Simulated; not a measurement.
**The first electron to leave Al**

Al stands in [Ne] 3s2 3p1. From which sub-shell is an electron easiest to take? Each removal is a run of its own. The parent's configuration is the lowest that an earlier search found at this level.

Program: a radial shooting solver on a logarithmic mesh, Libxc functionals. Level of theory: scalar-relativistic Kohn-Sham, BLYP, spin-polarised, spherical densities, finite nucleus; open shells are filled with parallel spins first. These are calculated values, not measurements, unless marked.

1 further run of the same task is left out (set aside as unsound or not needed).

**What was measured.**

NIST reports: ionisation energy of Al 5.98577 eV.

The results are compared with them further down.

### Step 1. What is computed

```
element            : aluminium (Z = 13)
charge             : 0
electrons          : 13
configuration      : [Ne] 3s2 3p1
nuclear rms radius : 3.061 fm
```

The outer shells:

Al
```
[Ne] core
3s [↑↓]
3p [↑ ][  ][  ]
```

In the logs a row gives level, spin channel, occupation and eigenvalue; Etot, Ekin, Encl (electron-nucleus), Eh (Hartree) and Exc are energies, all in hartree; err is the last residual, it the number of iterations.

### Step 2. The parent, Al

Settings of this run:

```text
Z 13
configuration [Ne] 3s2 3p1
relativity scalar-relativistic
functional b88,lyp
spin polarised
nucleus finite rms 3.061 fm
c 137.035999084
```

The log of the run:

```text
1s      1   1.0000         -55.57335970
2s      1   1.0000          -3.96411613
2p      1   3.0000          -2.55595754
3s      1   1.0000          -0.28856452
3p      1   1.0000          -0.10168684
1s      2   1.0000         -55.57153519
2s      2   1.0000          -3.96211400
2p      2   3.0000          -2.55334634
3s      2   1.0000          -0.26615261
3p      2   0.0000          -0.08156867
Etot -242.8405088598011
Ekin 243.30751105611247
Encl -580.6446099157738
Eh 113.09015923778021
Exc -18.593569237919993
err 9.124434505797875e-10
it 30
```

3p up is the highest filled level (-2.767 eV).

Sizes of the orbitals, from the radial functions (bohr):

```tsv
level	occupation	energy (eV)	<r>	outermost maximum (interpolated)	90 % within	nodes
2s up	1	-107.87	0.6268	0.496	0.993	1
2s down	1	-107.81	0.6268	0.496	0.993	1
2p up	3	-69.551	0.6038	0.427	1.02	0
2p down	3	-69.480	0.6038	0.428	1.02	0
3s up	1	-7.852	2.529	2.07	3.88	2
3s down	1	-7.242	2.534	2.05	3.92	2
3p up	1	-2.767	3.428	2.62	5.48	1
3p down	0	-2.220	3.589	2.65	5.83	1
```

The radial density on a logarithmic grid:

```tsv
r (bohr)	4πr²ρ (e/bohr)
0.00387	0.2467
0.00568	0.5055
0.00841	1.028
0.0124	1.992
0.0181	3.682
0.0266	6.347
0.0394	9.961
0.0578	13.35
0.0849	14.56
0.126	12.21
0.185	8.953
0.271	9.445
0.398	12.42
0.589	11.01
0.864	5.281
1.27	1.648
1.88	1.216
2.76	1.003
4.05	0.3989
5.94	0.07466
8.79	0.005907
```

### Step 3. Remove 3p: [Ne] 3s2

Input: that of step 2 with these lines changed.

```diff
@@ -1,3 +1,3 @@
 Z 13
-configuration [Ne] 3s2 3p1
+configuration [Ne] 3s2
 relativity scalar-relativistic
```

The log of the run:

```text
1s      1   1.0000         -55.88864177
2s      1   1.0000          -4.27336195
2p      1   3.0000          -2.86530805
3s      1   1.0000          -0.54095890
1s      2   1.0000         -55.88864177
2s      2   1.0000          -4.27336195
2p      2   3.0000          -2.86530805
3s      2   1.0000          -0.54095890
Etot -242.62868216039695
Ekin 243.09880101836848
Encl -576.6021640576703
Eh 109.27978369921802
Exc -18.405102820313143
err 7.914163668302921e-10
it 24
```

E − E(parent) = 5.764 eV.

### Step 4. Remove 3s: [Ne] 3s1 3p1

Input: that of step 3 with these lines changed.

```diff
@@ -1,3 +1,3 @@
 Z 13
-configuration [Ne] 3s2
+configuration [Ne] 3s1 3p1
 relativity scalar-relativistic
```

The log of the run:

```text
1s      1   1.0000         -55.94410644
2s      1   1.0000          -4.32931935
2p      1   3.0000          -2.92115859
3s      1   1.0000          -0.59603082
3p      1   1.0000          -0.37501598
1s      2   1.0000         -55.93658416
2s      2   1.0000          -4.32002329
2p      2   3.0000          -2.91077452
3s      2   0.0000          -0.51287496
3p      2   0.0000          -0.29254390
Etot -242.44822032464467
Ekin 242.93404039806813
Encl -575.6890592803206
Eh 108.70577484041743
Exc -18.398976282809592
err 1.6844151713676898e-09
it 29
```

E − E(parent) = 10.675 eV.

### Step 5. Remove 2p: [He] 2s2 2p5 3s2 3p1

Input: that of step 4 with these lines changed.

```diff
@@ -1,3 +1,3 @@
 Z 13
-configuration [Ne] 3s1 3p1
+configuration [He] 2s2 2p5 3s2 3p1
 relativity scalar-relativistic
```

The log of the run:

```text
1s      1   1.0000         -56.90070032
2s      1   1.0000          -4.98424743
2p      1   3.0000          -3.60892330
3s      1   1.0000          -0.68148507
3p      1   1.0000          -0.43383401
1s      2   1.0000         -56.84346243
2s      2   1.0000          -4.87417675
2p      2   2.0000          -3.48808661
3s      2   1.0000          -0.63977988
3p      2   0.0000          -0.39627803
Etot -239.8321981318262
Ekin 240.3284265316542
Encl -564.170348638824
Eh 101.698923445253
Exc -17.689199469909468
err 6.302829727853144e-10
it 30
```

E − E(parent) = 81.860 eV.

### Step 6. Remove 2s: [He] 2s1 2p6 3s2 3p1

Settings of this run:

```text
Z 13
configuration [He] 2s1 2p6 3s2 3p1
relativity scalar-relativistic
functional b88,lyp
spin polarised
nucleus finite rms 3.061 fm
c 137.035999084
```

The log of the run:

```text
1s      1   1.0000         -56.82439231
2s      1   1.0000          -4.96670457
2p      1   3.0000          -3.57090701
3s      1   1.0000          -0.68105601
3p      1   1.0000          -0.43230897
1s      2   1.0000         -56.75975379
2s      2   0.0000          -4.84416274
2p      2   3.0000          -3.45895687
3s      2   1.0000          -0.63959660
3p      2   0.0000          -0.39625500
Etot -238.44662467476604
Ekin 238.9199220661326
Encl -561.7878735392983
Eh 102.07286673863655
Exc -17.6515399402369
err 2.5797704341085343e-09
it 23
```

E − E(parent) = 119.56 eV.

### Step 7. What came out

```tsv
case	final configuration	Δ-SCF (eV)	−ε of the level emptied (eV)
remove 3p	[Ne] 3s2	5.764	2.767
remove 3s	[Ne] 3s1 3p1	10.675	7.242
remove 2p	[He] 2s2 2p5 3s2 3p1	81.860	69.480
remove 2s	[He] 2s1 2p6 3s2 3p1	119.56	107.81
```

In words: The 3p electron leaves first, at 5.764 eV; the next cheapest, 3s, costs 10.675 eV. 3p is also the highest occupied level of the parent. NIST lists 5.986 eV (measured), between the same two configurations. Open shells are spherical and high-spin; term and fine-structure splittings are not resolved.

Run times: 5 timed runs behind this took 0.39 to 12 s of wall time each (median 0.52 s), on one thread (processor not recorded).
